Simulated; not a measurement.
# KSi4: a trial structure relaxed

Aim: relax a trial structure of KSi4 and see where it ends, then test the end with a random kick.

Method: DFT PBE, scalar-relativistic, plane waves, PAW.

### Step 1. Starting point

The structure is orthorhombic, space group Pmmm (No. 47). The conventional cell has a = 4.298 Å, b = 8.597 Å, c = 17.000 Å, α = 90.00°, β = 90.00°, γ = 90.00°. K (site symmetry mmm) has 8 Si at 3.25 Å as nearest neighbours. Around Si (site symmetry m) lie 1 Si at 2.31 Å and 2 K at 3.25 Å.

Structure file:

```cif
data_structure
_symmetry_space_group_name_H-M 'Pmmm'
_symmetry_Int_Tables_number 47
_cell_length_a 4.2983
_cell_length_b 8.5966
_cell_length_c 17.0000
_cell_angle_alpha 90.000
_cell_angle_beta 90.000
_cell_angle_gamma 90.000
_cell_volume 628.16
loop_
_atom_site_label
_atom_site_type_symbol
_atom_site_symmetry_multiplicity
_atom_site_Wyckoff_symbol
_atom_site_fract_x
_atom_site_fract_y
_atom_site_fract_z
_atom_site_occupancy
K1 K 1 c 0.00000 0.00000 0.50000 1
Si1 Si 4 v 0.50000 0.25000 0.56780 1
```

Recipe of the guess: ordered sheet modelled on a layer of LaSi2 (1 of 2 K left empty), with K on the La sites. Its size is a rough estimate.

Only a and b are periodic; c spans vacuum, so the box's volume, pressure and space group aren't properties of the sheet.

### Step 2. The guess as it stands, on a coarse mesh

The input, input.yaml:

```yaml
crystal:
  lattice:
    - [8.59660975, 0.0, 0.0]
    - [0.0, 4.29830487, 0.0]
    - [0.0, 0.0, 17.0]
  atoms:
    - { symbol: K, position: [0.0, 0.0, 0.5] }
    - { symbol: Si, position: [0.25, 0.5, 0.56779824] }
    - { symbol: Si, position: [0.75, 0.5, 0.56779824] }
    - { symbol: Si, position: [0.25, 0.5, 0.43220176] }
    - { symbol: Si, position: [0.75, 0.5, 0.43220176] }
  periodic: [true, true, false]
basis:
  ecutwfc: 420
kpoints:
  mp_grid: { grid: [2, 4, 1] }
hamiltonian:
  xc: pbe
scf:
  occupations: { method: gaussian, width: 0.1 }
  lower_state_search: "off"
output:
  forces: true
  stress: true
  eigenvalues: true
```

Run with:

```bash
$ dft run input.yaml --threads 1 --pin off --max-ram 2048MiB --backend cpu --events-out ev --progress --plain --runs-dir out
```

The log of the run (excerpt; [...] marks lines left out):

```text
Warning: crystal.periodic: the lattice vector that does not repeat stood 0.000° off the slab's normal, 17.000 Å along it as the deck builds it. The run solves the slab on a vector along the normal, 28.410 Å long, with every atom where it was (on the deck's vector they left 14.69 Å outside [...]
Warning: RAYON_NUM_THREADS=1 ignored (pool sized by the plan → 1); use --threads N
[...]
Pseudopotentials: kind: paw
Pseudopotential: K, paw, valence charge 9, recommended cutoff 420 eV (normal), K.paw
Pseudopotential: Si, paw, valence charge 4, recommended cutoff 420 eV (normal), Si.paw
Functional definition: PBE
[...]
Crystal: 5 atoms, lattice volume = 1049.784 Å³
Basis set: ecut = 420 eV, 20529 PW (Γ), exchange–correlation on 120×60×384 points (8 copies of the dense FFT grid, shifted against one another)
[...]
SCF converged after 6 iterations
Free energy (F): -4072.631813 eV
[...]
E sigma→0 (E₀):  -4072.614701 eV
Entropy (-TS):   -0.034224 eV (-6.845 meV/atom)
Fermi energy:    -5.166225 eV
[...]
--- Forces (eV/Å), atoms counted from 1 ---
  atom   1  K      0.00000000     0.00000000     0.00000000
  atom   2  Si     0.50035689    -0.00000000    -0.87247450
  atom   3  Si    -0.50035689    -0.00000000    -0.87247450
  atom   4  Si     0.50035689    -0.00000000     0.87247450
  atom   5  Si    -0.50035689    -0.00000000     0.87247450
[...]
--- 2D stress c σ (N/m, compression-positive) ---
        0.055116       0.000000       0.000000
        0.000000       0.178758       0.000000
        0.000000       0.000000       0.000000
  P = ½ c Tr σ = 0.1169 N/m
--- Band table (eV; the first three rows and the last of 6) ---
  k-point 0: bands = ["-34.9251", "-18.5318", "-18.5288", "-18.4348", "-13.1990", "-12.7441", "-9.7629", "-9.4636", "-6.6943", "-5.8345", "-5.4114", "-4.6005", "-4.4478", "-4.4473", "-4.0769", "-2.2508", "-2.2217", "-1.7878"]
[...]
```

Wall time 10 s (1 thread of Arm Neoverse V1, shared host); peak memory 0.8 GiB.

From the probe: largest force 1.01 eV/Å, gap on this mesh none (metal). A guess like this is first relaxed loosely on the coarse mesh.

[end of part 1 of 3]
